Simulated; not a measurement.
# Si3N2H9 radical + HF + HF: a complex and its separated parts, part 3 of 4

Gaussian basis. The steps go on from the part before.

## 14. CAM-B3LYP-D4/def2-TZVPP

The inputs:

parta/in.yaml

```yaml
crystal:
  periodic: [false, false, false]
  atoms:
    - {symbol: Si, position_ang: [0.327348, -0.795144, 1.289221]}
    - {symbol: N, position_ang: [1.690350, -0.248310, 0.382668]}
    - {symbol: Si, position_ang: [1.693043, 0.106795, -1.313034]}
    - {symbol: N, position_ang: [-1.069399, -0.427248, 0.342809]}
    - {symbol: Si, position_ang: [-2.376556, -1.463965, -0.121554]}
    - {symbol: H, position_ang: [0.287061, -2.278806, 1.487491]}
    - {symbol: H, position_ang: [2.549706, -0.076586, 0.882076]}
    - {symbol: H, position_ang: [3.094869, 0.416196, -1.700770]}
    - {symbol: H, position_ang: [0.845689, 1.283828, -1.651630]}
    - {symbol: H, position_ang: [1.198694, -1.045906, -2.109417]}
    - {symbol: H, position_ang: [-1.198180, 0.554161, 0.131458]}
    - {symbol: H, position_ang: [-3.612978, -1.209756, 0.668191]}
    - {symbol: H, position_ang: [-1.939525, -2.863607, 0.096633]}
    - {symbol: H, position_ang: [-2.710616, -1.251052, -1.555892]}
basis:
  gaussian: {orbitals: def2-TZVPP}
magnetization: {spin_polarized: true, initial_magnetization: 1}
hamiltonian: {xc: {name: CAM-B3LYP}, dispersion: d4}
```

partb/in.yaml

```yaml
crystal:
  periodic: [false, false, false]
  atoms:
    - {symbol: H, position_ang: [-0.289429, 2.681708, 0.749800]}
    - {symbol: F, position_ang: [-1.178868, 2.554877, 0.551533]}
basis:
  gaussian: {orbitals: def2-TZVPP}
hamiltonian: {xc: {name: CAM-B3LYP}, dispersion: d4}
```

partc/in.yaml

```yaml
crystal:
  periodic: [false, false, false]
  atoms:
    - {symbol: H, position_ang: [1.432331, 1.589832, 0.841199]}
    - {symbol: F, position_ang: [1.256658, 2.473185, 1.029219]}
basis:
  gaussian: {orbitals: def2-TZVPP}
hamiltonian: {xc: {name: CAM-B3LYP}, dispersion: d4}
```

Started as:

```console
> dft run in.yaml --threads 4 --pin off --events-out ev --progress --plain --max-ram 66560MiB --backend cuda --devices 0, --max-vram 37GiB   # in parta
> dft run in.yaml --threads 4 --pin off --events-out ev --progress --plain --max-ram 66560MiB --backend cpu   # in partb
> dft run in.yaml --threads 4 --pin off --events-out ev --progress --plain --max-ram 66560MiB --backend cpu   # in partc
```

Log of parta (excerpt; [...] marks lines left out):

```text
Functional definition: CAM-B3LYP
  name "CAM-B3LYP"
  cite "Yanai, Tew & Handy, Chem. Phys. Lett. 393, 51 (2004) doi:10.1016/j.cplett.2004.06.011"
  cite "Iikura, Tsuneda, Yanai & Hirao, J. Chem. Phys. 115, 3540 (2001) doi:10.1063/1.1383587"
  cite "Becke, Phys. Rev. A 38, 3098 (1988) doi:10.1103/PhysRevA.38.3098"
  cite "Lee, Yang & Parr, Phys. Rev. B 37, 785 (1988) doi:10.1103/PhysRevB.37.785"
[...]
  # Exact exchange under (alpha + beta erf(omega r))/r, Becke's under what is left of 1/r.
[...]
1714 factors; their error is unknown
456 factors; integrals over basis functions are off by at most 1.5e-5 eV
[...]
mean field -26762.06948468 eV, -983.4879135797 hartree, gradient 2.0e-5 eV, S^2 0.752368; 0 other end points of the search recorded, 0 dependent functions left out
reference -26762.06964236 eV, -983.4879193744 hartree; 33, 32 occupied and 281, 282 virtual orbitals, 1714 factors
Total energy: -26762.42064176 eV, -983.5008183645 hartree
```

partb printed (excerpt; [...] marks lines left out):

```text
[... 6 set-up lines as earlier in the session ...]
[...]
  # Exact exchange under (alpha + beta erf(omega r))/r, Becke's under what is left of 1/r.
[...]
215 factors; their error is unknown
48 factors; integrals over basis functions are off by at most 4.9e-5 eV
[...]
mean field -2733.85902811 eV, -100.4674662070 hartree, gradient 6.2e-5 eV, S^2 0.000000; 0 other end points of the search recorded, 0 dependent functions left out
reference -2733.85907225 eV, -100.4674678288 hartree; 5, 5 occupied and 40, 40 virtual orbitals, 215 factors
Total energy: -2733.86051257 eV, -100.4675207598 hartree
```

Output in partc (excerpt; [...] marks lines left out):

```text
[... 6 set-up lines as earlier in the session ...]
[...]
  # Exact exchange under (alpha + beta erf(omega r))/r, Becke's under what is left of 1/r.
[...]
215 factors; their error is unknown
48 factors; integrals over basis functions are off by at most 4.9e-5 eV
[...]
mean field -2733.85902909 eV, -100.4674662429 hartree, gradient 6.2e-5 eV, S^2 0.000000; 0 other end points of the search recorded, 0 dependent functions left out
reference -2733.85907322 eV, -100.4674678648 hartree; 5, 5 occupied and 40, 40 virtual orbitals, 215 factors
Total energy: -2733.86051355 eV, -100.4675207959 hartree
```

Times: 7.5 s (parta, 1 × a share of an NVIDIA H100 with 4 threads of AMD EPYC 7R13, shared host), 0.2 s (partb, 4 threads of AMD EPYC 7R13, shared host), 0.15 s (partc, 4 threads of AMD EPYC 7R13, shared host).

## 15. wB97X-V/def2-TZVPP

Each input of step 14 (parta, partb, partc) changes in the same lines:

```diff
-hamiltonian: {xc: {name: CAM-B3LYP}, dispersion: d4}
+hamiltonian: {xc: {name: wB97X-V}}
```

Started as:

```console
> dft run in.yaml --threads 4 --pin off --events-out ev --progress --plain --max-ram 66560MiB --backend cuda --devices 0, --max-vram 37GiB   # in parta
> dft run in.yaml --threads 4 --pin off --events-out ev --progress --plain --max-ram 66560MiB --backend cpu   # in partb
> dft run in.yaml --threads 4 --pin off --events-out ev --progress --plain --max-ram 66560MiB --backend cpu   # in partc
```

Output in parta (excerpt; [...] marks lines left out):

```text
Functional definition: wB97X-V
  name "wB97X-V"
  cite "Mardirossian & Head-Gordon, Phys. Chem. Chem. Phys. 16, 9904 (2014) doi:10.1039/C3CP54374A"
[... 2 set-up lines as earlier in the session ...]
[...]
      + integral(e_c_pw_opposite_spin*poly(b97_u_opposite, cos0, cos1)) + vv10(b, c)
1714 factors; their error is unknown
405 factors; integrals over basis functions are off by at most 1.1e-5 eV
[...]
mean field -26758.18474581 eV, -983.3451520594 hartree, gradient 6.2e-5 eV, S^2 0.752157; 0 other end points of the search recorded, 0 dependent functions left out
reference -26758.18474362 eV, -983.3451519790 hartree; 33, 32 occupied and 281, 282 virtual orbitals, 1714 factors
Total energy: -26758.18474362 eV, -983.3451519790 hartree
```

Log of partb (excerpt; [...] marks lines left out):

```text
[... 5 set-up lines as earlier in the session ...]
[...]
      + integral(e_c_pw_opposite_spin*poly(b97_u_opposite, cos0, cos1)) + vv10(b, c)
215 factors; their error is unknown
48 factors; integrals over basis functions are off by at most 2.2e-5 eV
[...]
mean field -2733.49560703 eV, -100.4541107285 hartree, gradient 1.0e-5 eV, S^2 0.000000; 0 other end points of the search recorded, 0 dependent functions left out
reference -2733.49560644 eV, -100.4541107067 hartree; 5, 5 occupied and 40, 40 virtual orbitals, 215 factors
Total energy: -2733.49560644 eV, -100.4541107067 hartree
```

Log of partc (excerpt; [...] marks lines left out):

```text
[... 5 set-up lines as earlier in the session ...]
[...]
      + integral(e_c_pw_opposite_spin*poly(b97_u_opposite, cos0, cos1)) + vv10(b, c)
215 factors; their error is unknown
48 factors; integrals over basis functions are off by at most 2.2e-5 eV
[...]
mean field -2733.49560729 eV, -100.4541107381 hartree, gradient 1.0e-5 eV, S^2 0.000000; 0 other end points of the search recorded, 0 dependent functions left out
reference -2733.49560670 eV, -100.4541107163 hartree; 5, 5 occupied and 40, 40 virtual orbitals, 215 factors
Total energy: -2733.49560670 eV, -100.4541107163 hartree
```

They took 10 s (parta, 1 × a share of an NVIDIA H100 with 4 threads of AMD EPYC 7R13, shared host), 0.25 s (partb, 4 threads of AMD EPYC 7R13, shared host), 0.25 s (partc, 4 threads of AMD EPYC 7R13, shared host).

## 16. wB97M-V/def2-TZVPP

Each input of step 15 (parta, partb, partc) changes in the same lines:

```diff
-hamiltonian: {xc: {name: wB97X-V}}
+hamiltonian: {xc: {name: wB97M-V}}
```

Started as:

```console
> dft run in.yaml --threads 4 --pin off --events-out ev --progress --plain --max-ram 66560MiB --backend cuda --devices 0, --max-vram 37GiB   # in parta
> dft run in.yaml --threads 4 --pin off --events-out ev --progress --plain --max-ram 66560MiB --backend cpu   # in partb
> dft run in.yaml --threads 4 --pin off --events-out ev --progress --plain --max-ram 66560MiB --backend cpu   # in partc
```

Output in parta (excerpt; [...] marks lines left out):

```text
Functional definition: wB97M-V
  name "wB97M-V"
  cite "Mardirossian & Head-Gordon, J. Chem. Phys. 144, 214110 (2016) doi:10.1063/1.4952647"
[... 2 set-up lines as earlier in the session ...]
  # Of w^i u^j: cxij and so on, Table III.
[...]
  gx(w, u) = 1 - cx + cx01*u + cx10*w
[...]
      + integral(e_c_pw_mod_opposite_spin*gos(b97_w_opposite, b97_u_opposite)) + vv10(b, c)
1714 factors; their error is unknown
405 factors; integrals over basis functions are off by at most 1.1e-5 eV
[...]
mean field -26759.54077394 eV, -983.3949851741 hartree, gradient 7.5e-5 eV, S^2 0.751420; 0 other end points of the search recorded, 0 dependent functions left out
reference -26759.54083923 eV, -983.3949875735 hartree; 33, 32 occupied and 281, 282 virtual orbitals, 1714 factors
Total energy: -26759.54083923 eV, -983.3949875735 hartree
```

Output in partb (excerpt; [...] marks lines left out):

```text
[... 5 set-up lines as earlier in the session ...]
  # Of w^i u^j: cxij and so on, Table III.
[...]
  gx(w, u) = 1 - cx + cx01*u + cx10*w
[...]
      + integral(e_c_pw_mod_opposite_spin*gos(b97_w_opposite, b97_u_opposite)) + vv10(b, c)
215 factors; their error is unknown
48 factors; integrals over basis functions are off by at most 2.2e-5 eV
[...]
mean field -2733.67553275 eV, -100.4607228768 hartree, gradient 1.2e-5 eV, S^2 0.000000; 0 other end points of the search recorded, 0 dependent functions left out
reference -2733.67554742 eV, -100.4607234158 hartree; 5, 5 occupied and 40, 40 virtual orbitals, 215 factors
Total energy: -2733.67554742 eV, -100.4607234158 hartree
```

Output in partc (excerpt; [...] marks lines left out):

```text
[... 5 set-up lines as earlier in the session ...]
  # Of w^i u^j: cxij and so on, Table III.
[...]
  gx(w, u) = 1 - cx + cx01*u + cx10*w
[...]
      + integral(e_c_pw_mod_opposite_spin*gos(b97_w_opposite, b97_u_opposite)) + vv10(b, c)
215 factors; their error is unknown
48 factors; integrals over basis functions are off by at most 2.2e-5 eV
[...]
mean field -2733.67553293 eV, -100.4607228835 hartree, gradient 1.2e-5 eV, S^2 0.000000; 0 other end points of the search recorded, 0 dependent functions left out
reference -2733.67554760 eV, -100.4607234224 hartree; 5, 5 occupied and 40, 40 virtual orbitals, 215 factors
Total energy: -2733.67554760 eV, -100.4607234224 hartree
```

Wall times: 11 s (parta, 1 × a share of an NVIDIA H100 with 4 threads of AMD EPYC 7R13, shared host), 0.3 s (partb, 4 threads of AMD EPYC 7R13, shared host), 0.25 s (partc, 4 threads of AMD EPYC 7R13, shared host); peak memory 1.1 GiB.

## 17. B2PLYP/def2-TZVPP

Each input of step 16 (parta, partb, partc) changes in the same lines:

```diff
-hamiltonian: {xc: {name: wB97M-V}}
+hamiltonian: {xc: {name: B2PLYP}}
```

Started as:

```console
> dft run in.yaml --threads 4 --pin off --events-out ev --progress --plain --max-ram 66560MiB --backend cuda --devices 0, --max-vram 37GiB   # in parta
> dft run in.yaml --threads 4 --pin off --events-out ev --progress --plain --max-ram 66560MiB --backend cpu   # in partb
> dft run in.yaml --threads 4 --pin off --events-out ev --progress --plain --max-ram 66560MiB --backend cpu   # in partc
```

Output in parta (excerpt; [...] marks lines left out):

```text
Functional definition: B2PLYP
  name "B2PLYP"
  cite "Grimme, J. Chem. Phys. 124, 034108 (2006) doi:10.1063/1.2148954"
[... 2 set-up lines as earlier in the session ...]
[...]
1796 factors; integrals over basis functions are off by at most 1.2e-3 eV
[...]
mean field -26743.57527425 eV, -982.8082638821 hartree, gradient 5.1e-6 eV, S^2 0.753273; 0 other end points of the search recorded, 0 dependent functions left out
17 core orbitals not correlated: weight in the atoms' cores, before any rotation towards them, 1.000 or more for the frozen orbitals, at most 0.000 for the correlated occupied ones
reference -26743.57547960 eV, -982.8082714289 hartree; 16, 15 occupied and 281, 282 virtual orbitals, 1796 factors
second order -25.85600054 eV of doubles, -0.00000000 eV of singles
Total energy: -26750.55659975 eV, -983.0648228624 hartree
```

Output in partb (excerpt; [...] marks lines left out):

```text
[... 5 set-up lines as earlier in the session ...]
[...]
287 factors; integrals over basis functions are off by at most 1.0e-3 eV
[...]
mean field -2730.72523245 eV, -100.3523013405 hartree, gradient 1.4e-6 eV, S^2 0.000000; 0 other end points of the search recorded, 0 dependent functions left out
1 core orbitals not correlated: weight in the atoms' cores, before any rotation towards them, 1.000 or more for the frozen orbitals, at most 0.000 for the correlated occupied ones
reference -2730.72528915 eV, -100.3523034244 hartree; 4, 4 occupied and 40, 40 virtual orbitals, 287 factors
second order -8.59405489 eV of doubles, -0.00000000 eV of singles
Total energy: -2733.04568398 eV, -100.4375763612 hartree
```

Log of partc (excerpt; [...] marks lines left out):

```text
[... 5 set-up lines as earlier in the session ...]
[...]
287 factors; integrals over basis functions are off by at most 1.0e-3 eV
[...]
mean field -2730.72522348 eV, -100.3523010108 hartree, gradient 1.4e-6 eV, S^2 0.000000; 0 other end points of the search recorded, 0 dependent functions left out
1 core orbitals not correlated: weight in the atoms' cores, before any rotation towards them, 1.000 or more for the frozen orbitals, at most 0.000 for the correlated occupied ones
reference -2730.72528018 eV, -100.3523030947 hartree; 4, 4 occupied and 40, 40 virtual orbitals, 287 factors
second order -8.59408641 eV of doubles, -0.00000000 eV of singles
Total energy: -2733.04568351 eV, -100.4375763442 hartree
```

Wall times: 7 s (parta, 1 × a share of an NVIDIA H100 with 4 threads of AMD EPYC 7R13, shared host), 0.2 s (partb, 4 threads of AMD EPYC 7R13, shared host), 0.2 s (partc, 4 threads of AMD EPYC 7R13, shared host); peak memory 1.4 GiB.

## 18. PBE-QIDH/def2-TZVPP

Each input of step 17 (parta, partb, partc) changes in the same lines:

```diff
-hamiltonian: {xc: {name: B2PLYP}}
+hamiltonian: {xc: {name: PBE-QIDH}}
```

Started as:

```console
> dft run in.yaml --threads 4 --pin off --events-out ev --progress --plain --max-ram 66560MiB --backend cuda --devices 0, --max-vram 37GiB   # in parta
> dft run in.yaml --threads 4 --pin off --events-out ev --progress --plain --max-ram 66560MiB --backend cpu   # in partb
> dft run in.yaml --threads 4 --pin off --events-out ev --progress --plain --max-ram 66560MiB --backend cpu   # in partc
```

parta printed (excerpt; [...] marks lines left out):

```text
Functional definition: PBE-QIDH
  name "PBE-QIDH"
  cite "Brémond, Sancho-García, Pérez-Jiménez & Adamo, J. Chem. Phys. 141, 031101 (2014) doi:10.1063/1.4890314"
[... 1 set-up line as earlier in the session ...]
[...]
1796 factors; integrals over basis functions are off by at most 1.2e-3 eV
[...]
mean field -26734.00127279 eV, -982.4564258183 hartree, gradient 6.1e-6 eV, S^2 0.753548; 0 other end points of the search recorded, 0 dependent functions left out
17 core orbitals not correlated: weight in the atoms' cores, before any rotation towards them, 1.000 or more for the frozen orbitals, at most 0.000 for the correlated occupied ones
reference -26734.00128941 eV, -982.4564264287 hartree; 16, 15 occupied and 281, 282 virtual orbitals, 1796 factors
second order -23.97212682 eV of doubles, -0.00000000 eV of singles
Total energy: -26741.99199834 eV, -982.7500795660 hartree
```

partb printed (excerpt; [...] marks lines left out):

```text
[... 4 set-up lines as earlier in the session ...]
[...]
287 factors; integrals over basis functions are off by at most 1.0e-3 eV
[...]
mean field -2728.92248862 eV, -100.2860517268 hartree, gradient 3.8e-6 eV, S^2 0.000000; 0 other end points of the search recorded, 0 dependent functions left out
1 core orbitals not correlated: weight in the atoms' cores, before any rotation towards them, 1.000 or more for the frozen orbitals, at most 0.000 for the correlated occupied ones
reference -2728.92249198 eV, -100.2860518501 hartree; 4, 4 occupied and 40, 40 virtual orbitals, 287 factors
second order -8.07155295 eV of doubles, -0.00000000 eV of singles
Total energy: -2731.61300963 eV, -100.3849265500 hartree
```

Log of partc (excerpt; [...] marks lines left out):

```text
[... 4 set-up lines as earlier in the session ...]
[...]
287 factors; integrals over basis functions are off by at most 1.0e-3 eV
[...]
mean field -2728.92247215 eV, -100.2860511213 hartree, gradient 3.9e-6 eV, S^2 0.000000; 0 other end points of the search recorded, 0 dependent functions left out
1 core orbitals not correlated: weight in the atoms' cores, before any rotation towards them, 1.000 or more for the frozen orbitals, at most 0.000 for the correlated occupied ones
reference -2728.92247550 eV, -100.2860512446 hartree; 4, 4 occupied and 40, 40 virtual orbitals, 287 factors
second order -8.07157937 eV of doubles, -0.00000000 eV of singles
Total energy: -2731.61300196 eV, -100.3849262682 hartree
```

Times: 4.2 s (parta, 1 × a share of an NVIDIA H100 with 4 threads of AMD EPYC 7R13, shared host), 0.2 s (partb, 4 threads of AMD EPYC 7R13, shared host), 0.2 s (partc, 4 threads of AMD EPYC 7R13, shared host); peak memory 1.4 GiB.

(Part 3 of 4 ends here.)
